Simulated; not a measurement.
# C₂H₅FGa₂: single points with varied inputs, part 2 of 2

Gaussian basis; the settings change from run to run. Earlier steps stand in the parts before.

### Step 7. wB97/cc-pVDZ

Options: atoms shaken by 0.08 Å, a point charge of 2.00 e beside it.

The input, in.yaml:

```yaml
crystal:
  periodic: [false, false, false]
  atoms:
    - {symbol: C, position_ang: [-0.766424, 0.068705, 1.219767]}
    - {symbol: C, position_ang: [-0.022649, -0.065537, -0.011004]}
    - {symbol: Ga, position_ang: [1.025168, -1.624578, 0.136060]}
    - {symbol: Ga, position_ang: [0.003209, 1.367667, -1.372793]}
    - {symbol: F, position_ang: [-1.245957, 2.657994, -0.900936]}
    - {symbol: H, position_ang: [-0.792584, -0.467633, 2.094497]}
    - {symbol: H, position_ang: [-1.395540, 1.021185, 1.310307]}
    - {symbol: H, position_ang: [1.950005, -2.049225, -1.170880]}
    - {symbol: H, position_ang: [0.840649, -2.684737, 1.383657]}
    - {symbol: H, position_ang: [0.572141, 1.696692, -2.496500]}
basis:
  gaussian: {orbitals: cc-pVDZ, point_charges: [{charge: 2.00, position_ang: [4.725, 0.938, 0.519]}]}
hamiltonian: {xc: {name: wB97}}
output: {forces: true}
```

Started as:

```sh
> dft run in.yaml --threads 2 --pin off --events-out ev --progress --plain --max-ram 32768MiB --backend cpu
```

Output, shortened:

```text
Functional definition: wB97
  name "wB97"
  cite "Chai & Head-Gordon, J. Chem. Phys. 128, 084106 (2008) doi:10.1063/1.2834918"
  cite "Becke, J. Chem. Phys. 107, 8554 (1997) doi:10.1063/1.475007"
[...]
  # The coefficients of nought are those of the uniform gas.
[...]
      + integral(e_c_pw_opposite_spin*poly(b97_u_opposite, 1, cos1, cos2, cos3, cos4))
1542 factors; their error is unknown
467 factors; integrals over basis functions are off by at most 1.8e-5 eV
[...]
mean field -109632.25985851 eV, -4028.9112383856 hartree, gradient 3.2e-5 eV, S^2 0.000000; 0 other end points of the search recorded, 0 dependent functions left out
[...]
reference -109632.25984495 eV, -4028.9112378871 hartree; 44, 44 occupied and 77, 77 virtual orbitals, 1542 factors
Total energy: -109632.25984495 eV, -4028.9112378871 hartree
Atom 0 at    -0.766424     0.068705     1.219767 Å, force     0.581533     4.563792    -5.713321 eV/Å
Atom 1 at    -0.022649    -0.065537    -0.011004 Å, force    -1.131662     0.760596     3.514975 eV/Å
Atom 2 at     1.025168    -1.624578     0.136060 Å, force     0.105163    -2.333713    -0.488424 eV/Å
Atom 3 at     0.003209     1.367667    -1.372793 Å, force    -5.265889    -0.720565     6.191663 eV/Å
Atom 4 at    -1.245957     2.657994    -0.900936 Å, force     1.392932    -1.312637    -0.238245 eV/Å
Atom 5 at    -0.792584    -0.467633     2.094497 Å, force     0.269259    -2.467823     2.208065 eV/Å
Atom 6 at    -1.395540     1.021185     1.310307 Å, force     0.461783    -1.113008    -0.147514 eV/Å
Atom 7 at     1.950005    -2.049225    -1.170880 Å, force     0.089632     0.420143     0.859890 eV/Å
Atom 8 at     0.840649    -2.684737     1.383657 Å, force     0.353180     0.889674    -0.743497 eV/Å
Atom 9 at     0.572141     1.696692    -2.496500 Å, force     3.201302     1.438324    -5.379270 eV/Å
Dipole moment:    -0.360761    -0.262170     0.102655 e Å
```

It took 7.5 s on 2 threads of AMD EPYC 7R13, shared host.

Largest force 8.160 eV/Å, dipole 2.20 D.

### Step 8. wB97X/ANO-RCC-VTZP

The input, in.yaml:

```yaml
crystal:
  periodic: [false, false, false]
  atoms:
    - {symbol: C, position_ang: [-0.811922, 0.185486, 1.180832]}
    - {symbol: C, position_ang: [-0.044054, -0.024994, 0.098807]}
    - {symbol: Ga, position_ang: [0.981579, -1.690753, 0.024307]}
    - {symbol: Ga, position_ang: [-0.070436, 1.377953, -1.246068]}
    - {symbol: F, position_ang: [-1.133265, 2.717946, -0.788647]}
    - {symbol: H, position_ang: [-0.873868, -0.535445, 1.998575]}
    - {symbol: H, position_ang: [-1.417651, 1.083139, 1.309527]}
    - {symbol: H, position_ang: [1.905824, -2.021407, -1.200673]}
    - {symbol: H, position_ang: [0.833528, -2.671064, 1.244424]}
    - {symbol: H, position_ang: [0.630286, 1.579149, -2.621083]}
basis:
  gaussian: {orbitals: ANO-RCC-VTZP}
hamiltonian: {xc: {name: wB97X}}
output: {forces: true}
```

Same command.

Output, shortened:

```text
Functional definition: wB97X
  name "wB97X"
  cite "Chai & Head-Gordon, J. Chem. Phys. 128, 084106 (2008) doi:10.1063/1.2834918"
  cite "Becke, J. Chem. Phys. 107, 8554 (1997) doi:10.1063/1.475007"
[...]
  # The coefficients of nought are those of the uniform gas.
[...]
      + exact_x_lr(omega)
[...]
      + integral(e_c_pw_opposite_spin*poly(b97_u_opposite, 1, cos1, cos2, cos3, cos4))
1896 factors; their error is unknown
428 factors; integrals over basis functions are off by at most 2.3e-5 eV
[...]
mean field -110672.02894037 eV, -4067.1220473630 hartree, gradient 2.5e-5 eV, S^2 0.000000; 0 other end points of the search recorded, 0 dependent functions left out
[...]
reference -110672.02887398 eV, -4067.1220449232 hartree; 44, 44 occupied and 202, 202 virtual orbitals, 1896 factors
Total energy: -110672.02887398 eV, -4067.1220449232 hartree
Relativity: scalar
Atom 0 at    -0.811922     0.185486     1.180832 Å, force     0.056647    -0.014428    -0.083783 eV/Å
Atom 1 at    -0.044054    -0.024994     0.098807 Å, force    -0.020213     0.042720    -0.009554 eV/Å
Atom 2 at     0.981579    -1.690753     0.024307 Å, force     0.026213    -0.046307     0.005873 eV/Å
Atom 3 at    -0.070436     1.377953    -1.246068 Å, force     0.168477    -0.178337    -0.105125 eV/Å
Atom 4 at    -1.133265     2.717946    -0.788647 Å, force     0.005521    -0.008344    -0.001099 eV/Å
Atom 5 at    -0.873868    -0.535445     1.998575 Å, force     0.018295     0.035608    -0.065166 eV/Å
Atom 6 at    -1.417651     1.083139     1.309527 Å, force     0.044516    -0.050884    -0.023111 eV/Å
Atom 7 at     1.905824    -2.021407    -1.200673 Å, force    -0.170074     0.058784     0.226244 eV/Å
Atom 8 at     0.833528    -2.671064     1.244424 Å, force     0.026523     0.186857    -0.230851 eV/Å
Atom 9 at     0.630286     1.579149    -2.621083 Å, force    -0.155906    -0.025668     0.286573 eV/Å
Dipole moment:     0.196433    -0.407586     0.073424 e Å
```

Run time: 44 s. Hardware: 2 threads of AMD EPYC 7R13, shared host; peak memory 1.5 GiB.

Largest force 0.327 eV/Å, dipole 2.20 D.

### Step 9. wB97X-V/def2-mTZVP

Options: unrestricted orbitals, high accuracy.

in.yaml: that of step 8 with these lines changed.

```diff
@@ -14,4 +14,6 @@
 basis:
-  gaussian: {orbitals: ANO-RCC-VTZP}
-hamiltonian: {xc: {name: wB97X}}
+  gaussian: {orbitals: def2-mTZVP}
+magnetization: {spin_polarized: true, initial_magnetization: 0}
+hamiltonian: {xc: {name: wB97X-V}}
+accuracy: high
 output: {forces: true}
```

The command is unchanged.

Output, shortened:

```text
Functional definition: wB97X-V
  name "wB97X-V"
  cite "Mardirossian & Head-Gordon, Phys. Chem. Chem. Phys. 16, 9904 (2014) doi:10.1039/C3CP54374A"
  cite "Becke, J. Chem. Phys. 107, 8554 (1997) doi:10.1063/1.475007"
  cite "Vydrov & Van Voorhis, J. Chem. Phys. 133, 244103 (2010) doi:10.1063/1.3521275"
[...]
      + integral(e_c_pw_opposite_spin*poly(b97_u_opposite, cos0, cos1)) + vv10(b, c)
2887 factors; integrals over basis functions are off by at most 2.3e-8 eV
525 factors; integrals over basis functions are off by at most 1.7e-9 eV
[...]
mean field -109618.72248018 eV, -4028.4137489079 hartree, gradient 3.6e-8 eV, S^2 0.000000; 0 other end points of the search recorded, 0 dependent functions left out
[...]
reference -109618.72247996 eV, -4028.4137488999 hartree; 44, 44 occupied and 100, 100 virtual orbitals, 2887 factors
Total energy: -109618.72247996 eV, -4028.4137488999 hartree
Atom 0 at    -0.811922     0.185486     1.180832 Å, force    -0.025271     0.009852     0.029812 eV/Å
Atom 1 at    -0.044054    -0.024994     0.098807 Å, force     0.063908    -0.010599    -0.098032 eV/Å
Atom 2 at     0.981579    -1.690753     0.024307 Å, force     0.009559    -0.031175     0.018601 eV/Å
Atom 3 at    -0.070436     1.377953    -1.246068 Å, force     0.061219    -0.052487    -0.049759 eV/Å
Atom 4 at    -1.133265     2.717946    -0.788647 Å, force    -0.083996     0.100272     0.041630 eV/Å
Atom 5 at    -0.873868    -0.535445     1.998575 Å, force    -0.021827    -0.004283     0.041752 eV/Å
Atom 6 at    -1.417651     1.083139     1.309527 Å, force    -0.027842     0.017204     0.031058 eV/Å
Atom 7 at     1.905824    -2.021407    -1.200673 Å, force     0.002165    -0.006674     0.001753 eV/Å
Atom 8 at     0.833528    -2.671064     1.244424 Å, force     0.009901    -0.005246    -0.012589 eV/Å
Atom 9 at     0.630286     1.579149    -2.621083 Å, force     0.012184    -0.016864    -0.004225 eV/Å
Dipole moment:     0.177117    -0.371584     0.070125 e Å
```

It took 72 s on 2 threads of AMD EPYC 7R13, shared host; peak memory 1.8 GiB.

Largest force 0.137 eV/Å, dipole 2.01 D, ⟨S²⟩ 0.000.

### Step 10. PBE0/aug-cc-pVDZ

This run has charge -1, multiplicity 2, coordinates scaled by 1.12, relativity set to none.

The input, in.yaml:

```yaml
crystal:
  periodic: [false, false, false]
  atoms:
    - {symbol: C, position_ang: [-0.909353, 0.207745, 1.322532]}
    - {symbol: C, position_ang: [-0.049341, -0.027993, 0.110664]}
    - {symbol: Ga, position_ang: [1.099368, -1.893644, 0.027224]}
    - {symbol: Ga, position_ang: [-0.078888, 1.543308, -1.395596]}
    - {symbol: F, position_ang: [-1.269256, 3.044100, -0.883285]}
    - {symbol: H, position_ang: [-0.978732, -0.599698, 2.238404]}
    - {symbol: H, position_ang: [-1.587769, 1.213115, 1.466670]}
    - {symbol: H, position_ang: [2.134523, -2.263976, -1.344754]}
    - {symbol: H, position_ang: [0.933551, -2.991592, 1.393755]}
    - {symbol: H, position_ang: [0.705920, 1.768646, -2.935613]}
basis:
  gaussian: {orbitals: aug-cc-pVDZ}
total_charge: -1
magnetization: {spin_polarized: true, initial_magnetization: 1}
hamiltonian: {xc: {name: PBE0}, pseudopotentials: {relativity: none}}
output: {forces: true}
```

The command is unchanged.

Output, shortened:

```text
Functional definition: PBE0
  name "PBE0"
  cite "Adamo & Barone, J. Chem. Phys. 110, 6158 (1999) doi:10.1063/1.478522"
  cite "Perdew, Burke & Ernzerhof, Phys. Rev. Lett. 77, 3865 (1996) doi:10.1103/PhysRevLett.77.3865"
  parent pbe
[...]
1924 factors; integrals over basis functions are off by at most 9.8e-4 eV
[...]
mean field -109606.59557757 eV, -4027.9680934568 hartree, gradient 3.6e-5 eV, S^2 0.783158; 3 other end points of the search recorded, 0 dependent functions left out
[...]
reference -109606.59566941 eV, -4027.9680968319 hartree; 45, 44 occupied and 141, 142 virtual orbitals, 1924 factors
Total energy: -109606.59566941 eV, -4027.9680968319 hartree
Atom 0 at    -0.909353     0.207745     1.322532 Å, force     0.532498     0.054872    -0.951689 eV/Å
Atom 1 at    -0.049341    -0.027993     0.110664 Å, force    -1.370130     0.291428     2.015784 eV/Å
Atom 2 at     1.099368    -1.893644     0.027224 Å, force    -0.505782     1.035471    -0.174813 eV/Å
Atom 3 at    -0.078888     1.543308    -1.395596 Å, force    -0.406607    -0.470017     1.146165 eV/Å
Atom 4 at    -1.269256     3.044100    -0.883285 Å, force     1.314047    -1.505261    -0.714779 eV/Å
Atom 5 at    -0.978732    -0.599698     2.238404 Å, force     0.271160     1.948185    -2.384200 eV/Å
Atom 6 at    -1.587769     1.213115     1.466670 Å, force     1.761764    -2.539728    -0.444621 eV/Å
Atom 7 at     2.134523    -2.263976    -1.344754 Å, force    -0.958535     0.306109     1.307424 eV/Å
Atom 8 at     0.933551    -2.991592     1.393755 Å, force     0.178753     0.978156    -1.269256 eV/Å
Atom 9 at     0.705920     1.768646    -2.935613 Å, force    -0.817168    -0.099215     1.469984 eV/Å
Dipole moment:     0.138582    -0.007914    -0.224234 e Å
```

Wall time 27 s (2 threads of AMD EPYC 7R13, shared host); peak memory 0.99 GiB.

Largest force 3.123 eV/Å, ⟨S²⟩ 0.783.

### Step 11. All runs side by side

```
               level  charge  multiplicity              geometry  functions  energy (eV)   time
PBE-QIDH/aug-cc-pVDZ       0             1               relaxed        186  -109585.530   28 s
     wPBEh/def2-SVPD       0             1                shaken        179  -109590.162  3.7 s
        BHLYP/STO-3G       0             1               relaxed         56  -108329.475  2.3 s
   SVWN5/aug-cc-pVDZ       0             1               relaxed        186  -109425.053  3.2 s
       BHLYP/cc-pVTZ       0             1               relaxed        246  -109628.632    6 s
        wB97/cc-pVDZ       0             1  shaken, point charge        121  -109632.260  7.5 s
  wB97X/ANO-RCC-VTZP       0             1               relaxed        246  -110672.029   44 s
  wB97X-V/def2-mTZVP       0             1               relaxed        144  -109618.722   72 s
    PBE0/aug-cc-pVDZ      -1             2                scaled        186  -109606.596   27 s
```

### Step 12. Results

What follows sums up all 2 parts.

| quantity | value |
| --- | --- |
| runs | 9 |
| quickest | BHLYP/STO-3G, 2.3 s |
| slowest | wB97X-V/def2-mTZVP, 72 s |
| spread of total energies, same state and geometry | 2342.6 eV |
| dipole, same state and geometry | 1.97 to 2.20 D |

In words: Run time spans a factor of 31, from BHLYP/STO-3G to wB97X-V/def2-mTZVP. The jobs differ in tasks and options as well as level. The totals spread over 2343 eV; they can't be compared across methods or bases. Some of these runs are scalar-relativistic and others not, which shifts the totals of all-electron atoms past neon by eV; core potentials, where a basis has them, take the core out of the total altogether. At the PBE0-D4/def2-TZVP geometry and in the same state, runs without warnings or point charges leave forces up to 0.77 eV/Å (PBE-QIDH/aug-cc-pVDZ). At that geometry and state the dipole changes by 12 % between the lowest and highest value.
